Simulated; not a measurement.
# TmHgCl: what a guessed cell relaxes into

The task: take a trial cell of TmHgCl to zero force and stress.

Program: an electronic-structure code. Level of theory: DFT PBE, scalar-relativistic, plane waves, PAW; 4f electrons in the core of a trivalent norm-conserving potential. These are calculated values, not measurements.

**1. Starting point**

It takes space group Pmmm (No. 47, orthorhombic). The conventional cell has a = 4.147 Å, b = 4.190 Å, c = 4.278 Å, α = 90.00°, β = 90.00°, γ = 90.00°. Around Tm (site symmetry mmm) lie 4 Cl at 2.95 Å. Around Hg (site symmetry mmm) lie 2 Cl at 2.14 Å. Cl (site symmetry mmm) has 2 Hg at 2.14 Å and 4 Tm at 2.95 Å in its first shell of neighbours.

As a file:

```xyz
3
Lattice="4.1471 0.0000 0.0000 0.0000 4.1902 0.0000 0.0000 0.0000 4.2777" Properties=species:S:1:pos:R:3 pbc="T T T"
Tm    0.0000    0.0000    0.0000
Hg    2.0735    2.0951    2.1388
Cl    2.0735    2.0951    0.0000
```

A structure generator made this guess: species swapped into a database cell of ErCoC (Pmmm, No. 47), with Tm on the Er sites, Hg on the Co sites and Cl on the C sites. Its size is a rough estimate.

**2. Probe: one point on a coarse mesh**

Input file input.yaml:

```yaml
crystal:
  lattice:
    - [4.14708455, 0.0, 0.0]
    - [0.0, 4.19023575, 0.0]
    - [0.0, 0.0, 4.27766448]
  atoms:
    - { symbol: Tm, position: [0.0, 0.0, 0.0] }
    - { symbol: Hg, position: [0.5, 0.5, 0.5] }
    - { symbol: Cl, position: [0.5, 0.5, 0.0] }
basis:
  ecutwfc: 690
kpoints:
  mp_grid: { grid: [4, 4, 4] }
hamiltonian:
  xc: pbe
  pseudopotentials:
    kind: paw
    paw: { Tm: "pseudopotentials/pbe/nc/lanthanide_3plus/Tm.nc.paw" }
scf:
  occupations: { method: gaussian, width: 0.1 }
  lower_state_search: "off"
output:
  forces: true
  stress: true
  eigenvalues: true
```

Started as:

```bash
$ dft run input.yaml --threads 1 --pin off --max-ram 2560MiB --backend cpu --events-out ev --progress --plain --runs-dir out
```

Output (excerpt; [...] marks lines left out):

```text
[...]
SCF converged after 9 iterations
Free energy (F): -16137.749264 eV
[...]
E sigma→0 (E₀):  -16137.747437 eV
Entropy (-TS):   -0.003654 eV (-1.218 meV/atom)
Fermi energy:    11.880475 eV
[...]
--- Forces (eV/Å), atoms counted from 1 ---
  atom   1  Tm     0.00000000     0.00000000     0.00000000
  atom   2  Hg     0.00000000     0.00000000     0.00000000
  atom   3  Cl    -0.00000000     0.00000000     0.00000000
[...]
--- Stress (GPa, compression-positive) ---
       -6.498329       0.000000      -0.000000
        0.000000      -6.266015       0.000000
       -0.000000       0.000000      62.599019
  P = ⅓ Tr σ = 16.6116 GPa (166.116 kbar)
--- Band table (eV; the first three rows and the last of 27) ---
  k-point 0: bands = ["-104.4901", "-53.3021", "-52.8113", "-52.8109", "-42.5644", "-15.3405", "-15.3244", "-15.1278", "-8.6650", "3.0793", "3.0847", "3.1722", "3.3345", "3.7583", "3.9655", "4.4660", "4.4929", "7.4216", "10.6994", "11.9036", "12.8332", "13.6355", "14.0831"]
[...]
```

It took 12 s on 1 thread of Intel Xeon at 2.50GHz (Skylake/Cascade Lake), shared host; peak memory 0.4 GiB.

Read-out: pressure 16.6 GPa, largest force 0.00 eV/Å, gap on this mesh none (metal). A cheap, loose relaxation comes first.

**3. Coarse relaxation**

input.yaml, as its differences from that of step 2:

```diff
@@ -25 +25,6 @@
   eigenvalues: true
+relax:
+  adjacent_minimum: "off"
+  f_tol: 0.04
+  max_steps: 70
+  cell: { stress_tol: 0.4 }
```

Started as:

```bash
$ dft run input.yaml --threads 1 --pin off --max-ram 2560MiB --backend cpu --events-out ev --progress --plain --runs-dir out
```

Output:

```text
Warning: RAYON_NUM_THREADS=1 ignored (pool sized by the plan → 1); use --threads N
Tm: read from a norm-conserving record beside PAW files; such a site has no one-centre terms, and under a hybrid no exact exchange with its core (scaled_semilocal), whatever hamiltonian.pseudopotentials.frozen_core_exchange says
Engine: dft, x86_64-unknown-linux-gnu
Pseudopotentials: kind: paw
Pseudopotential: Tm, nc, valence charge 11, recommended cutoff 680.284656 eV (normal), <dir>
Pseudopotential: Hg, paw, valence charge 20, recommended cutoff 420 eV (normal), Hg.paw
Pseudopotential: Cl, paw, valence charge 7, recommended cutoff 420 eV (normal), Cl.paw
Functional definition: PBE
  parameter kappa = 0.804
  parameter beta = 0.06672455060314922
  exchange = pbe_x(kappa = kappa, mu = beta*pi^2/3)
  correlation = pbe_c(beta = beta)
Crystal: 3 atoms, lattice volume = 74.334 Å³
Basis set: ecut = 690 eV, 3035 PW (Γ), exchange–correlation on 72×72×80 points (8 copies of the dense FFT grid, shifted against one another)
Bands: 23, of which v1, the nominal top of the filled ones, is band 19 counted from 1 (18 counted from 0)
Symmetry: 8 space group operations
Space group: Pmmm (ITA 47), of the structure as read, at distance tolerance 4.2e-5 Å
k-points: 27 of 64
Non-local potential: Tm, projectors of the file, l = 0: 2, l = 1: 2, l = 2: 2, l = 3: 1
Non-local potential: Hg, projectors of the file, l = 0: 3, l = 1: 2, l = 2: 2, l = 3: 1
Non-local potential: Cl, projectors of the file, l = 0: 2, l = 1: 2, l = 2: 2
PAW form: soft (Blöchl's): semilocal exchange-correlation on the pseudo side does not see the compensation charge
PAW one-centre angular grid: Hg, 590 points (default); XC on 64 Gauss nodes
PAW one-centre angular grid: Cl, 110 points (default); XC on 64 Gauss nodes
Initial density: superposition of atomic densities (chi_scale 0.1, normalization cell, long waves kept (reshape's long-wave potential 0.00 eV rms))
Initial wavefunctions: pseudopotential atomic-orbital guess
Functional: x = pbe(κ = 0.804, μ = 0.2195149727645171), c = pbe(β = 0.06672455060314922)
SCF iter   1: F=—  HF=-16140.681465 eV  |F-HF|=—  |Δ(HF+E_count)|=         —  Δρ=7.61e-2  dr2=1.18e1  ethr=3.10e-3  ⟨swp⟩=5.4  Hψ=2405  notcnv=0
preconditioner: auto → Kerker (q_TF=auto, 2.440 Å⁻¹)  [metal: Δε(μ)=0.041 eV  Ē_g=7.829 eV  σ=0.100 eV  W_gap=0.23  n_scr=18 (ndim 8)  ℏωp=20.2 eV  f_vac=0.000  D(μ)=2.69/eV (n_scr^D=18)]
SCF iter   2: F=—  HF=-16138.352254 eV  |F-HF|=—  |Δ(HF+E_count)|=    2.33e0  Δρ=3.15e-2  dr2=2.50e0  ethr=3.10e-3  ⟨swp⟩=3.0  Hψ=1303  notcnv=0  defer=4
SCF iter   3: F=—  HF=-16137.786517 eV  |F-HF|=—  |Δ(HF+E_count)|=   5.66e-1  Δρ=1.13e-2  dr2=1.75e-1  ethr=3.10e-3  ⟨swp⟩=3.0  Hψ=1092  notcnv=0  defer=2
SCF iter   4: F=—  HF=-16137.754896 eV  |F-HF|=—  |Δ(HF+E_count)|=   3.16e-2  Δρ=3.54e-3  dr2=2.71e-2  ethr=4.60e-4  ⟨swp⟩=2.2  Hψ=921  notcnv=0  defer=2
SCF iter   5: F=—  HF=-16137.749543 eV  |F-HF|=—  |Δ(HF+E_count)|=   5.35e-3  Δρ=1.22e-3  dr2=1.58e-3  ethr=7.14e-5  ⟨swp⟩=2.0  Hψ=866  notcnv=0  defer=2
SCF iter   6: F=—  HF=-16137.749283 eV  |F-HF|=—  |Δ(HF+E_count)|=   2.60e-4  Δρ=3.37e-4  dr2=1.18e-4  ethr=4.17e-6  ⟨swp⟩=2.0  Hψ=1121  notcnv=0  defer=2
SCF iter   7: F=—  HF=-16137.749267 eV  |F-HF|=—  |Δ(HF+E_count)|=   1.60e-5  Δρ=7.62e-5  dr2=8.96e-6  ethr=3.10e-7  ⟨swp⟩=2.0  Hψ=1101  notcnv=0  defer=2
SCF iter   8: F=—  HF=-16137.749263 eV  |F-HF|=—  |Δ(HF+E_count)|=   3.09e-6  Δρ=1.46e-5  dr2=1.57e-7  ethr=2.36e-8  ⟨swp⟩=2.1  Hψ=766  notcnv=0  defer=2
SCF iter   9: F=-16137.749264 eV  HF=-16137.749264 eV  |F-HF|=1.49e-9  |Δ(HF+E_count)|=   7.89e-8  Δρ=3.68e-6  dr2=1.13e-8  ethr=2.63e-10  ⟨swp⟩=6.6  Hψ=2856  notcnv=0
SCF 1 converged in 9 iterations: F = -16137.749264 eV  dr2 = 1.13e-8
relax step   1: F+E_penalty+E_count = -16137.74926351 eV  Δ(F+E_penalty+E_count) = +0.000e0 eV  max|allowed force component| = 3.392e-29 eV/Å  Δτ_max = 0.0000 Å  P = +16.612 GPa  Ω = 74.334 Å³  (9 SCF iters, dr2 threshold 1.00e-7 eV, accepted)
Crystal: 3 atoms, lattice volume = 76.901 Å³
Basis set: ecut = 690 eV, 3131 PW (Γ), exchange–correlation on 72×72×80 points (8 copies of the dense FFT grid, shifted against one another)
Initial density: handed on by an earlier stage of this run
Initial wavefunctions: those handed on with the density
iter 1 solved again at ethr=3.25e-4 eV; its pass at ethr=3.10e-3 eV (dr2=1.23e-1 eV) is discarded
SCF iter   1: F=—  HF=-16139.002887 eV  |F-HF|=—  |Δ(HF+E_count)|=         —  Δρ=7.77e-3  dr2=1.24e-1  ethr=3.25e-4  ⟨swp⟩=1.0  Hψ=3728  notcnv=0
preconditioner: auto → Resta (q_TF=auto, 2.426 Å⁻¹)  ε∞=5.7  [insulator: Δε(μ)=0.309 eV  Ē_g=9.040 eV  σ=0.100 eV  W_gap=0.74  n_scr=18 (ndim 8)  ℏωp=19.6 eV  f_vac=0.000  D(μ)=1.74/eV (n_scr^D=6)  ε∞_Penn≈5.7]
SCF iter   2: F=—  HF=-16138.971934 eV  |F-HF|=—  |Δ(HF+E_count)|=   3.10e-2  Δρ=3.65e-3  dr2=2.54e-2  ethr=3.25e-4  ⟨swp⟩=2.0  Hψ=692  notcnv=0
SCF iter   3: F=—  HF=-16138.964724 eV  |F-HF|=—  |Δ(HF+E_count)|=   7.21e-3  Δρ=9.97e-4  dr2=1.25e-3  ethr=6.67e-5  ⟨swp⟩=1.9  Hψ=924  notcnv=0
SCF iter   4: F=—  HF=-16138.964499 eV  |F-HF|=—  |Δ(HF+E_count)|=   2.24e-4  Δρ=2.92e-4  dr2=1.68e-4  ethr=3.29e-6  ⟨swp⟩=2.4  Hψ=899  notcnv=0
SCF iter   5: F=—  HF=-16138.964466 eV  |F-HF|=—  |Δ(HF+E_count)|=   3.30e-5  Δρ=1.09e-4  dr2=8.47e-6  ethr=4.42e-7  ⟨swp⟩=2.0  Hψ=871  notcnv=0
SCF iter   6: F=—  HF=-16138.964467 eV  |F-HF|=—  |Δ(HF+E_count)|=   2.46e-7  Δρ=2.84e-5  dr2=6.22e-7  ethr=2.23e-8  ⟨swp⟩=2.2  Hψ=978  notcnv=0
SCF iter   7: F=-16138.964467 eV  HF=-16138.964467 eV  |F-HF|=2.63e-9  |Δ(HF+E_count)|=   1.72e-7  Δρ=4.89e-6  dr2=1.96e-8  ethr=7.89e-10  ⟨swp⟩=5.7  Hψ=2564  notcnv=0
SCF 2 converged in 7 iterations: F = -16138.964467 eV  dr2 = 1.96e-8
relax step   2: F+E_penalty+E_count = -16138.96446685 eV  Δ(F+E_penalty+E_count) = -1.215e0 eV  max|allowed force component| = 1.683e-29 eV/Å  Δτ_max = 0.0000 Å  P = +9.547 GPa  Ω = 76.901 Å³  energy of the carried Pulay correction = -2.067e-3 eV  (7 SCF iters, dr2 threshold 3.00e-7 eV, accepted)
Crystal: 3 atoms, lattice volume = 77.825 Å³
Basis set: ecut = 690 eV, 3173 PW (Γ), exchange–correlation on 72×72×80 points (8 copies of the dense FFT grid, shifted against one another)
iter 1 solved again at ethr=1.03e-4 eV; its pass at ethr=3.10e-3 eV (dr2=3.91e-2 eV) is discarded
SCF iter   1: F=—  HF=-16139.887650 eV  |F-HF|=—  |Δ(HF+E_count)|=         —  Δρ=4.90e-3  dr2=3.94e-2  ethr=1.03e-4  ⟨swp⟩=1.0  Hψ=3735  notcnv=0
preconditioner: auto → Kerker (q_TF=auto, 2.421 Å⁻¹)  [metal: Δε(μ)=0.102 eV  Ē_g=9.057 eV  σ=0.100 eV  W_gap=0.45  n_scr=18 (ndim 8)  ℏωp=19.7 eV  f_vac=0.000  D(μ)=1.36/eV (n_scr^D=6)]
SCF iter   2: F=—  HF=-16139.879948 eV  |F-HF|=—  |Δ(HF+E_count)|=   7.70e-3  Δρ=2.98e-3  dr2=1.75e-2  ethr=1.03e-4  ⟨swp⟩=1.1  Hψ=624  notcnv=0
SCF iter   3: F=—  HF=-16139.874236 eV  |F-HF|=—  |Δ(HF+E_count)|=   5.71e-3  Δρ=8.05e-4  dr2=1.56e-3  ethr=4.61e-5  ⟨swp⟩=2.4  Hψ=819  notcnv=0
SCF iter   4: F=—  HF=-16139.873840 eV  |F-HF|=—  |Δ(HF+E_count)|=   3.96e-4  Δρ=2.70e-4  dr2=1.31e-4  ethr=4.10e-6  ⟨swp⟩=2.0  Hψ=716  notcnv=0
SCF iter   5: F=—  HF=-16139.873828 eV  |F-HF|=—  |Δ(HF+E_count)|=   1.18e-5  Δρ=9.39e-5  dr2=7.12e-6  ethr=3.45e-7  ⟨swp⟩=2.0  Hψ=861  notcnv=0
SCF iter   6: F=—  HF=-16139.873828 eV  |F-HF|=—  |Δ(HF+E_count)|=   2.86e-8  Δρ=2.98e-5  dr2=8.33e-7  ethr=1.87e-8  ⟨swp⟩=2.0  Hψ=1105  notcnv=0
SCF iter   7: F=-16139.873828 eV  HF=-16139.873828 eV  |F-HF|=3.71e-10  |Δ(HF+E_count)|=   6.57e-8  Δρ=5.46e-6  dr2=2.85e-8  ethr=7.89e-10  ⟨swp⟩=6.4  Hψ=2565  notcnv=0
SCF 3 converged in 7 iterations: F = -16139.873828 eV  dr2 = 2.85e-8
relax step   3: F+E_penalty+E_count = -16139.87382833 eV  Δ(F+E_penalty+E_count) = -9.094e-1 eV  max|allowed force component| = 1.841e-29 eV/Å  Δτ_max = 0.0000 Å  P = +4.873 GPa  Ω = 77.825 Å³  energy of the carried Pulay correction = -2.799e-3 eV  (7 SCF iters, dr2 threshold 3.00e-7 eV, accepted)
[... from here on, the SCF cycles and remarks between the steps are left out ...]
relax step   4: F+E_penalty+E_count = -16140.60581001 eV  Δ(F+E_penalty+E_count) = -7.320e-1 eV  max|allowed force component| = 1.683e-29 eV/Å  Δτ_max = 0.0000 Å  P = +2.836 GPa  Ω = 76.853 Å³  energy of the carried Pulay correction = -2.046e-3 eV  (7 SCF iters, dr2 threshold 3.00e-7 eV, accepted)
relax step   5: F+E_penalty+E_count = -16141.20873105 eV  Δ(F+E_penalty+E_count) = -6.029e-1 eV  max|allowed force component| = 0.000e0 eV/Å  Δτ_max = 0.0000 Å  P = +2.732 GPa  Ω = 75.156 Å³  energy of the carried Pulay correction = -7.005e-4 eV  (7 SCF iters, dr2 threshold 3.00e-7 eV, accepted)
relax step   6: F+E_penalty+E_count = -16141.59215927 eV  Δ(F+E_penalty+E_count) = -3.834e-1 eV  max|allowed force component| = 1.394e-29 eV/Å  Δτ_max = 0.0000 Å  P = +2.359 GPa  Ω = 74.701 Å³  energy of the carried Pulay correction = -3.410e-4 eV  (5 SCF iters, dr2 threshold 3.00e-7 eV, accepted)
relax step   7: F+E_penalty+E_count = -16141.81987966 eV  Δ(F+E_penalty+E_count) = -2.277e-1 eV  max|allowed force component| = 6.968e-29 eV/Å  Δτ_max = 0.0000 Å  P = +2.278 GPa  Ω = 74.809 Å³  energy of the carried Pulay correction = -4.377e-4 eV  (6 SCF iters, dr2 threshold 3.00e-7 eV, accepted)
relax step   8: F+E_penalty+E_count = -16141.91202638 eV  Δ(F+E_penalty+E_count) = -9.215e-2 eV  max|allowed force component| = 3.813e-29 eV/Å  Δτ_max = 0.0000 Å  P = +1.091 GPa  Ω = 77.263 Å³  energy of the carried Pulay correction = -2.405e-3 eV  (6 SCF iters, dr2 threshold 3.00e-7 eV, accepted)
relax step   9: F+E_penalty+E_count = -16141.92712455 eV  Δ(F+E_penalty+E_count) = -1.510e-2 eV  max|allowed force component| = 5.259e-31 eV/Å  Δτ_max = 0.0000 Å  P = -0.121 GPa  Ω = 79.788 Å³  energy of the carried Pulay correction = -4.358e-3 eV  (6 SCF iters, dr2 threshold 3.00e-7 eV, accepted)
relax step  10: F+E_penalty+E_count = -16141.92841477 eV  Δ(F+E_penalty+E_count) = -1.290e-3 eV  max|allowed force component| = 9.203e-30 eV/Å  Δτ_max = 0.0000 Å  P = -0.043 GPa  Ω = 79.784 Å³  energy of the carried Pulay correction = -4.357e-3 eV  (4 SCF iters, dr2 threshold 3.00e-7 eV, accepted)
relax step  11: F+E_penalty+E_count = -16142.13996832 eV  Δ(F+E_penalty+E_count) = -2.116e-1 eV  max|allowed force component| = 4.536e-30 eV/Å  Δτ_max = 0.0000 Å  P = +1.417 GPa  Ω = 79.784 Å³  stress off target by 3.90e0 GPa  SCF on the basis re-selected at this cell (its energy is not comparable with the rows above)  (7 SCF iters)
relax step  12: F+E_penalty+E_count = -16142.18073182 eV  Δ(F+E_penalty+E_count) = -4.076e-2 eV  max|allowed force component| = 6.732e-29 eV/Å  Δτ_max = 0.0000 Å  P = +0.576 GPa  Ω = 82.639 Å³  energy of the carried Pulay correction = -2.505e-3 eV  (6 SCF iters, dr2 threshold 3.00e-7 eV, accepted)
relax step  13: F+E_penalty+E_count = -16142.18511986 eV  Δ(F+E_penalty+E_count) = -4.388e-3 eV  max|allowed force component| = 8.447e-30 eV/Å  Δτ_max = 0.0000 Å  P = -0.021 GPa  Ω = 84.838 Å³  energy of the carried Pulay correction = -4.959e-3 eV  (6 SCF iters, dr2 threshold 3.00e-7 eV, accepted)
iter 1 solved again at ethr=1.26e-7 eV; its pass at ethr=3.10e-3 eV (dr2=4.80e-5 eV) is discarded
SCF iter   1: F=—  HF=-16142.191202 eV  |F-HF|=—  |Δ(HF+E_count)|=         —  Δρ=3.15e-4  dr2=4.85e-6  ethr=1.26e-7  ⟨swp⟩=3.0  Hψ=4215  notcnv=0
preconditioner: auto → Kerker (q_TF=auto, 2.386 Å⁻¹)  [metal: Δε(μ)=0.088 eV  Ē_g=7.336 eV  σ=0.100 eV  W_gap=0.44  n_scr=16 (ndim 8)  ℏωp=18.0 eV  f_vac=0.000  D(μ)=1.12/eV (n_scr^D=2)]
SCF iter   2: F=—  HF=-16142.191327 eV  |F-HF|=—  |Δ(HF+E_count)|=   1.25e-4  Δρ=1.64e-4  dr2=1.34e-6  ethr=1.28e-8  ⟨swp⟩=2.0  Hψ=840  notcnv=0
SCF iter   3: F=—  HF=-16142.191405 eV  |F-HF|=—  |Δ(HF+E_count)|=   7.80e-5  Δρ=3.50e-6  dr2=1.88e-8  ethr=3.54e-9  ⟨swp⟩=2.0  Hψ=1026  notcnv=0
SCF iter   4: F=—  HF=-16142.191405 eV  |F-HF|=—  |Δ(HF+E_count)|=   1.02e-8  Δρ=1.24e-6  dr2=6.06e-9  ethr=5.05e-12  ⟨swp⟩=5.6  Hψ=2454  notcnv=0
SCF iter   5: F=-16142.191405 eV  HF=-16142.191405 eV  |F-HF|=4.77e-10  |Δ(HF+E_count)|=   1.57e-9  Δρ=5.48e-7  dr2=8.37e-10  ethr=5.05e-12  ⟨swp⟩=3.0  Hψ=2290  notcnv=0
SCF 14 converged in 5 iterations: F = -16142.191405 eV  dr2 = 8.37e-10
relax step  14: F+E_penalty+E_count = -16142.19140487 eV  Δ(F+E_penalty+E_count) = -6.285e-3 eV  max|allowed force component| = 3.681e-30 eV/Å  Δτ_max = 0.0000 Å  P = +0.001 GPa  Ω = 84.838 Å³  stress off target by 2.87e-2 GPa  SCF on the basis re-selected at this cell (its energy is not comparable with the rows above)  (5 SCF iters)
basis re-selected at this cell: Δ(F+E_penalty+E_count) = -6.285e-3 eV, ΔP = +0.022 GPa vs the last step (what re-selecting the basis moved, of the pressure what is left beyond the Pulay correction that the steps carried, after the strain that the cell walked since its last selection, with what the two solves' SCF thresholds leave and, on support functions, any second-order correction that the steps lacked; it is no measure of the basis error at this ecutwfc). This SCF's stress stands 2.87e-2 GPa from its target on what of the cell is left free (relax.cell.stress_tol is 4.00e-1 GPa) and its largest allowed force component is 3.68e-30 eV/Å (relax.f_tol is 4.00e-2 eV/Å): within both
SCF converged after 5 iterations
Free energy (F): -16142.191405 eV
Harris-Foulkes:  -16142.191405 eV  (|F-HF|=4.77e-10)
Internal energy: -16142.185783 eV  (E = F + TS)
E sigma→0 (E₀):  -16142.188594 eV
Entropy (-TS):   -0.005622 eV (-1.874 meV/atom)
Fermi energy:    9.669736 eV
--- Per-component energies (eV) ---
  E_band       = -666.141238
  E_kinetic    = 1080.355375
  E_local      = -4168.466001  (includes V_loc(G=0)·N_el)
  E_nonlocal   = 82.669492
  E_hartree    = 1687.864677
  E_xc         = -645.054565
  E_vxc        = -595.738672  (∫ρ·V_xc dr)
  E_paw        = -10604.625214  (= ΣΔE_a)
  E_vpaw       = -440.690660  (= ΣTr[D̂ρ^β])
  E_aug_tail   = 0.000112  (compensation charges beyond the density's cutoff)
  E_ewald      = -3574.929660
  E_smearing   = -0.005622  (= −TS)
  E_closure    = -0.000000  (closes the sum)
  Σ components = -16142.191405   (vs F -16142.191405, Δ=0.00e0)
--- Forces (eV/Å), atoms counted from 1 ---
  atom   1  Tm     0.00000000     0.00000000     0.00000000
  atom   2  Hg     0.00000000     0.00000000     0.00000000
  atom   3  Cl     0.00000000    -0.00000000     0.00000000
  max |Σ_I F_I| component: 7.89e-30 eV/Å
--- Stress (GPa, compression-positive) ---
       -0.012824      -0.000000      -0.000000
       -0.000000      -0.013468       0.000000
       -0.000000       0.000000       0.028678
  P = ⅓ Tr σ = 0.0008 GPa (0.008 kbar)
--- Band table (eV; the first three rows and the last of 27) ---
  k-point 0: bands = ["-104.7819", "-53.2695", "-53.1922", "-53.1922", "-44.7583", "-17.5511", "-17.5356", "-17.5356", "-9.6752", "2.4525", "2.9756", "2.9757", "3.1024", "3.1426", "3.4141", "3.4141", "3.6507", "4.2734", "7.2845", "10.3432", "10.3607", "11.4022", "11.4024"]
  k-point 1: bands = ["-104.7819", "-53.2695", "-53.1922", "-53.1922", "-44.7583", "-17.5512", "-17.5356", "-17.5356", "-9.6711", "1.9824", "2.9128", "2.9129", "3.1044", "3.2728", "3.4926", "3.4926", "3.6509", "5.0681", "7.2767", "9.2843", "10.3417", "10.7847", "11.2848"]
  k-point 2: bands = ["-104.7819", "-53.2695", "-53.1922", "-53.1922", "-44.7583", "-17.5511", "-17.5356", "-17.5356", "-9.6670", "1.6930", "2.8636", "2.8637", "3.1064", "3.3171", "3.5576", "3.5576", "3.6511", "6.0655", "7.2690", "8.1013", "10.3401", "10.7352", "11.1749"]
  k-point 26: bands = ["-104.7818", "-53.2692", "-53.1945", "-53.1945", "-44.7445", "-17.7271", "-17.7271", "-17.5143", "-9.3990", "2.0534", "2.0534", "2.1401", "3.2061", "3.3441", "3.3442", "3.8384", "4.2843", "8.5555", "8.5555", "9.0597", "10.9386", "11.7941", "12.7312"]
--- Relaxed structure (12 steps of the walk, 12 accepted, 2 SCFs on fresh bases) ---
  F+E_penalty+E_count = -16142.19140487 eV   max|allowed force component| = 3.681e-30 eV/Å   (the final SCF, on the basis selected at the relaxed cell)
  cell:  # Å, volume = 84.8378 Å³
    - [3.688039588849294, -1.2370913113598808e-32, -5.9361387301337846e-33]
    - [-1.249963480699846e-32, 3.688126152348502, 7.867889442482239e-17]
    - [-6.1230509019271386e-33, 8.032051943777454e-17, 6.237176375468747]
  atoms:
    - { symbol: Tm, position: [-4.608531749990315e-35, 3.453159358807392e-35, 0.0] }
    - { symbol: Hg, position: [0.5, 0.5, 0.5] }
    - { symbol: Cl, position: [0.5, 0.5, 7.703719777548943e-34] }
```

It took 2.5 min on 1 thread of Intel Xeon at 2.50GHz (Skylake/Cascade Lake), shared host; peak memory 0.43 GiB.

Relaxation path:

```csv
step,E - E(step 1) (eV/cell),largest force component (eV/Å),pressure (GPa),volume (Å³)
1,0.0000,0.0000,16.61,74.33
2,-1.2152,0.0000,9.55,76.90
3,-2.1246,0.0000,4.87,77.82
4,-2.8565,0.0000,2.84,76.85
5,-3.4595,0.0000,2.73,75.16
6,-3.8429,0.0000,2.36,74.70
7,-4.0706,0.0000,2.28,74.81
8,-4.1628,0.0000,1.09,77.26
9,-4.1779,0.0000,-0.12,79.79
10,-4.1792,0.0000,-0.04,79.78
11,-4.3907,0.0000,1.42,79.78
12,-4.4315,0.0000,0.58,82.64
13,-4.4359,0.0000,-0.02,84.84
14,-4.4421,0.0000,0.00,84.84
```

Step 1 is the start. Steps 11, 14 each repeat the geometry before them on a plane-wave basis chosen anew, so the energy can jump there without any move.

|  | before | after | change |
| --- | --- | --- | --- |
| a (Å) | 4.147 | 3.688 | -11.1 % |
| b (Å) | 4.190 | 3.688 | -12.0 % |
| c (Å) | 4.278 | 6.237 | +45.8 % |
| volume (Å³/atom) | 24.78 | 28.28 | +14.1 % |
| shortest distance (Å) | 2.139 | 2.608 | +21.9 % |
| space group (0.01 Å) | Pmmm | P4/mmm | changed |


(Part 1 of 2 ends here.)
